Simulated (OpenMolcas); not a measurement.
# A workflow on doublet [H2]+

Wanted: a single-point energy (ROHF/6-31G**), then a single-point energy (CASSCF(1,2)/6-31G**), then the energy (CASPT2(1,2)/6-31G**), then the energy (SC-NEVPT2(1,2)/6-31G**), then the energy (MRCI(1,2)/6-31G**) of doublet [H2]+. 

The results are computed with OpenMolcas 26.06.

1 further run of the same task is left out (set aside as unsound or not needed).

**Experimental background.**

H₂ is two protons held by a single σ bond made of one electron pair, and its light nuclei make zero-point motion and isotopic mass matter in almost every measured energy. Coulomb explosion imaging of a supersonic jet gives an equilibrium distance of 1.34 a.u., from a Morse fit to the measured potential [9]. This is unusually short against the accepted value of about 1.4 a.u. and is a poor test of a calculated bond length.

The strength of the bond has been measured very precisely in D₂. Laser spectroscopy of a supersonic beam gives an adiabatic ionization energy of 124745.39374 ± 0.00003 cm⁻¹ between rovibrational ground levels, and a thermochemical cycle then gives D₀ = 36748.36228 ± 0.00003 cm⁻¹ for the centroid of the N = 0 level [5]. The static well depth of D₂ is greater than D₀ by the zero-point energy, roughly 0.19 eV. The static adiabatic ionization energy lies above the measured one by roughly 0.09 eV, because the ion is more weakly bound and has less zero-point energy.

Rotation of H₂ appears in the Raman spectrum of para-enriched gas at about 3 bar and room temperature, with lines at 355 (J = 0→2), 586 (1→3), 812 (2→4) and 1032 cm⁻¹ (3→5) [6]. High in the ground-state well, the v = 11 levels of H₂ with J = 1, 3, 4 and 5 lie at 32937.7554 ± 0.0016, 33186.4791 ± 0.0016, 33380.1025 ± 0.0033 and 33615.5371 ± 0.0018 cm⁻¹ above v = 0, J = 0; they were extracted from two-photon EF–X transitions using known EF level energies [7]. They test the anharmonic part of the potential, not a harmonic frequency.

Electronic excitation weakens the bond. In VUV absorption of D₂, the B state has its v = 0 and v = 1 levels (J = 0) at 90633.47 and 91575.79 cm⁻¹ above the ground level, each ± 0.03 cm⁻¹ [4], a much smaller vibrational spacing than in the ground state. The C ¹Πᵤ⁻ level with v = 0, J = 1 lies at 99424.672 ± 0.006 cm⁻¹, an earlier laser value quoted in [4]. The Q(1) line of the D–X (0,0) band of D₂ is at 113162.66 ± 0.06 cm⁻¹ [8].

Electron energy loss shows broader envelopes. Fits averaged over beam energies of 14–25 keV put the main excitation peak at 12.67 ± 0.02 eV in H₂ and 12.80 ± 0.04 eV in D₂, for gas at about 30 K [2]. A fit with three excitation peaks at 18.6 keV, on gas with 96 % D₂, gives 11.793 ± 0.020, 12.730 ± 0.005 and 14.875 ± 0.011 eV [3]. The two D₂ values near 12.8 eV are not the same quantity: the first is the only excitation peak in its fit, the second is one of three.

The closed shell interacts only weakly with rare gases. At room temperature, the second virial coefficient of the deuteron shielding of dilute D₂, after subtraction of an estimated bulk susceptibility term, is −0.55 ± 0.20 in He, 0.27 ± 0.09 in Ne and −3.78 ± 0.62 ppm mL/mol in Ar [1]. The Ne value is a small difference of two large terms and is opposite in sign to the calculated −0.38 ppm mL/mol, so its sign is not secure.

Sources

[1] "Weak intermolecular interactions in gas-phase NMR" (2011, arXiv:1107.5261)
[2] "Electron scattering on hydrogen and deuterium molecules at 14-25 keV by the "Troitsk nu-mass" experiment" (2016, arXiv:1603.04243)
[3] "Precision measurement of the electron energy-loss function in tritium and deuterium gas for the KATRIN experiment" (2021, arXiv:2105.06930)
[4] "VUV Fourier-transform absorption study of the Lyman and Werner bands in D2" (2012, arXiv:1204.3024)
[5] "Improved Ionization and Dissociation Energies of the Deuterium Molecule" (2022, arXiv:2202.00532)
[6] "Reconversion of Parahydrogen Gas in Surfactant-Coated Glass NMR Tubes" (2023, doi:10.3390/molecules28052329)
[7] "Precision measurements and test of molecular theory in highly excited vibrational states of H2 (v = 11)" (2016, doi:10.1007/s00340-016-6570-1)
[8] "VUV Spectroscopic Study of the D^1\Pi State of Molecular Deuterium" (2013, arXiv:1301.0415)
[9] "Determination of the He-He, Ne-Ne, Ar-Ar, and H$_{2}$ interaction potential by wave function imaging" (2018, arXiv:1802.02787)

The runs below aren't set against these values.

## 1. The molecule

[H2]+ has 2 atoms, charge +1, and is taken as a doublet. As SMILES of the parent species, `[H][H]`. The shape is that of a PBE0-D4/def2-TZVP optimisation. That shape belongs to the parent species and isn't relaxed for this state.

Bond lengths: H1–H2 0.746 Å.

## 2. A single-point energy at ROHF/6-31G(d,p) (spherical functions) (run 1)

coord.xyz reads:

```xyz
2

H      0.319300    -0.099200     0.165500
H     -0.319300     0.099200    -0.165500
```

step1.inp reads:

```
>>> EXPORT MOLCAS_PRINT=2

&GATEWAY
  BASLIB = $CurrDir
  COORD = coord.xyz
  BASIS = 6-31Gss
  GROUP = NoSym

&SEWARD

&SCF
  UHF
  CHARGE = 1
  SPIN = 2
  SCRAMBLE = 0.25
  PRORBITALS = 1 1

&RASSCF
  FILEORB = $Project.UnaOrb
  SPIN = 2
  NACTEL = 1 0 0
  INACTIVE = 0
  RAS2 = 1
  OUTORBITALS = Canonical
  ORBLISTING = Nothing
```

The basis set 6-31G** is read from a file made from the Basis Set Exchange's data (not shown).

Run with:

```sh
$ export MOLCAS_MEM=1860
$ pymolcas step1.inp > step1.log
```

Standard output, cut to the lines that bear on the results:

```text
--- Start Module: gateway ---
[...]
--- Stop Module: gateway /rc=_RC_ALL_IS_WELL_ ---
[...]
      Basis functions           10
[...]
--- Start Module: scf ---
[...]
       Convergence after  10 Iterations
[...]
::    Total SCF energy                                 -0.5669834887
[...]
      Total spin, S                                     0.5000000000
[...]
--- Stop Module: scf /rc=_RC_ALL_IS_WELL_ ---
[...]
--- Start Module: rasscf ---
[...]
      Number of active orbitals                  1
[...]
      Spin quantum number                      0.5
[...]
      Active orbitals                            1
[...]
      Number of CSFs                             1
[...]
      Number of root(s) required                 1
[...]
      Convergence after  5 iterations
[...]
      printout of CI-coefficients larger than  0.05 for root  1
      energy=      -0.566983
      conf/sym  1     Coeff  Weight
             1  u   1.00000 1.00000
      Natural orbitals and occupation numbers for root  1
      sym 1:   1.000000
      ************************************************************************************************************************
      *                                                    Final results                                                     *
[...]
::    RASSCF root number  1 Total energy:     -0.56698349
[...]
      Total electronic charge=    1.000000
      Total            charge=    1.000000
[...]
      Dipole Moment (debye):
      Origin of the operator (angstrom)=    0.0000    0.0000    0.0000
                   X= -9.5225E-08               Y=  4.3144E-08               Z= -4.4574E-08           Total=  1.1365E-07
      Center of Charge (angstrom)
[...]
--- Stop Module: rasscf /rc=_RC_ALL_IS_WELL_ ---
[...]
```

Run time: 4.2 s. Hardware: 1 thread of Intel Xeon Platinum 8259CL at 2.50GHz (Skylake/Cascade Lake), shared host; peak memory 0.37 GiB.

## 3. The energy at CASSCF(1,2)/6-31G(d,p) (spherical functions) (run 2)

coord.xyz is that of step 2.

step2.input reads:

```
&gateway
  baslib=$CurrDir
  coord=coord.xyz
  basis=6-31Gss
  group=NoSym

&seward

&rasscf
  fileorb=$CurrDir/step1.RasOrb
  spin=2
  nactel=1 0 0
  inactive=0
  ras2=2
  orblisting=Nothing
  orbappear=Compact
```

The basis set 6-31G** is read from a file made from the Basis Set Exchange's data (not shown).

Run with:

```sh
$ export MOLCAS_MEM=1860
$ pymolcas step2.input > step2.log
```

Standard output, cut to the lines that bear on the results:

```text
--- Start Module: gateway ---
[...]
--- Stop Module: gateway /rc=_RC_ALL_IS_WELL_ ---
--- Start Module: seward ---
[...]
      Basis functions           10
--- Stop Module: seward /rc=_RC_ALL_IS_WELL_ ---
[...]
--- Start Module: rasscf ---
[...]
      Number of active orbitals                  2
[...]
      Spin quantum number                      0.5
[...]
      Active orbitals                            2
[...]
      Number of CSFs                             2
[...]
      Number of root(s) required                 1
[...]
 ###    WARNING: Problems in orbital optimization.                           ###
 ###############################################################################
  Warning: In symmetry  1, orbital p=   2 has diagonal density matrix element D(p,p) close to zero. D(p,p)=  1.368482E-15
[...]
 ###    WARNING: Problems in orbital optimization.                           ###
 ###############################################################################
  Warning: In symmetry  1, orbital p=   2 has diagonal density matrix element D(p,p) close to zero. D(p,p)=  1.368482E-15
[...]
 ###    WARNING: Problems in orbital optimization.                           ###
 ###############################################################################
  Warning: In symmetry  1, orbital p=   2 has diagonal density matrix element D(p,p) close to zero. D(p,p)=  1.368482E-15
[...]
      Convergence after  4 iterations
[...]
      printout of CI-coefficients larger than  0.05 for root  1
      energy=      -0.566983
      conf/sym  11     Coeff  Weight
             1  u0   1.00000 1.00000
      Natural orbitals and occupation numbers for root  1
      sym 1:   1.000000   0.000000
      ************************************************************************************************************************
      *                                                    Final results                                                     *
[...]
::    RASSCF root number  1 Total energy:     -0.56698349
[...]
      Total electronic charge=    1.000000
      Total            charge=    1.000000
[...]
      Dipole Moment (debye):
      Origin of the operator (angstrom)=    0.0000    0.0000    0.0000
                   X=  4.1945E-08               Y=  5.2824E-10               Z=  2.6524E-08           Total=  4.9631E-08
      Center of Charge (angstrom)
[...]
--- Stop Module: rasscf /rc=_RC_ALL_IS_WELL_ ---
[...]
```

Run time: 2.6 s. Hardware: 1 thread of Intel Xeon Platinum 8259CL at 2.50GHz (Skylake/Cascade Lake), shared host; peak memory 0.37 GiB.

## 4. A single-point energy at CASPT2(1,2)/6-31G(d,p) (spherical functions) (run 3)

coord.xyz is that of step 3.

step3.input reads:

```
* H2 CASPT2

&GATEWAY
  BasLib=$CurrDir
  Coord=coord.xyz
  Basis=6-31Gss
  Group=NoSym

&SEWARD

&RASSCF
  FileOrb=$CurrDir/step2.RasOrb
  Spin=2
  Nactel=1 0 0
  Inactive=0
  Ras2=2
  OrbListing=Nothing
  OrbAppear=Compact

&CASPT2
  Imaginary=0.1
  Frozen=0
```

The basis set 6-31G** is read from a file made from the Basis Set Exchange's data (not shown).

Run with:

```sh
$ export MOLCAS_MEM=1860
$ pymolcas step3.input > step3.log
```

Standard output, cut to the lines that bear on the results:

```text
--- Start Module: gateway ---
[...]
--- Stop Module: gateway /rc=_RC_ALL_IS_WELL_ ---
[...]
      Basis functions           10
[...]
--- Start Module: rasscf ---
[...]
      Number of active orbitals                  2
[...]
      Spin quantum number                      0.5
[...]
      Active orbitals                            2
[...]
      Number of CSFs                             2
[...]
      Number of root(s) required                 1
[...]
 ###    WARNING: Problems in orbital optimization.                           ###
 ###############################################################################
  Warning: In symmetry  1, orbital p=   2 has diagonal density matrix element D(p,p) close to zero. D(p,p)=  4.731441E-31
[...]
 ###    WARNING: Problems in orbital optimization.                           ###
 ###############################################################################
  Warning: In symmetry  1, orbital p=   2 has diagonal density matrix element D(p,p) close to zero. D(p,p)=  4.813481E-31
[...]
      Convergence after  4 iterations
[...]
      printout of CI-coefficients larger than  0.05 for root  1
      energy=      -0.566983
      conf/sym  11     Coeff  Weight
             1  u0   1.00000 1.00000
      Natural orbitals and occupation numbers for root  1
      sym 1:   1.000000   0.000000
      ************************************************************************************************************************
      *                                                    Final results                                                     *
[...]
::    RASSCF root number  1 Total energy:     -0.56698349
[...]
      Total electronic charge=    1.000000
      Total            charge=    1.000000
[...]
      Dipole Moment (debye):
      Origin of the operator (angstrom)=    0.0000    0.0000    0.0000
                   X=  4.1945E-08               Y=  5.2824E-10               Z=  2.6524E-08           Total=  4.9631E-08
      Center of Charge (angstrom)
[...]
--- Stop Module: rasscf /rc=_RC_ALL_IS_WELL_ ---
--- Start Module: caspt2 ---
[...]
      E2 (Variational):          -0.0000000000
      Total energy:              -0.5669834887
[...]
      Reference weight:           1.00000
[...]
::    CASPT2 Root  1     Total energy:     -0.56698349
[...]
--- Stop Module: caspt2 /rc=_RC_ALL_IS_WELL_ ---
[...]
```

Wall time 2.8 s (1 thread of Intel Xeon Platinum 8259CL at 2.50GHz (Skylake/Cascade Lake), shared host); peak memory 0.37 GiB.

(Part 1 of 2 ends here.)
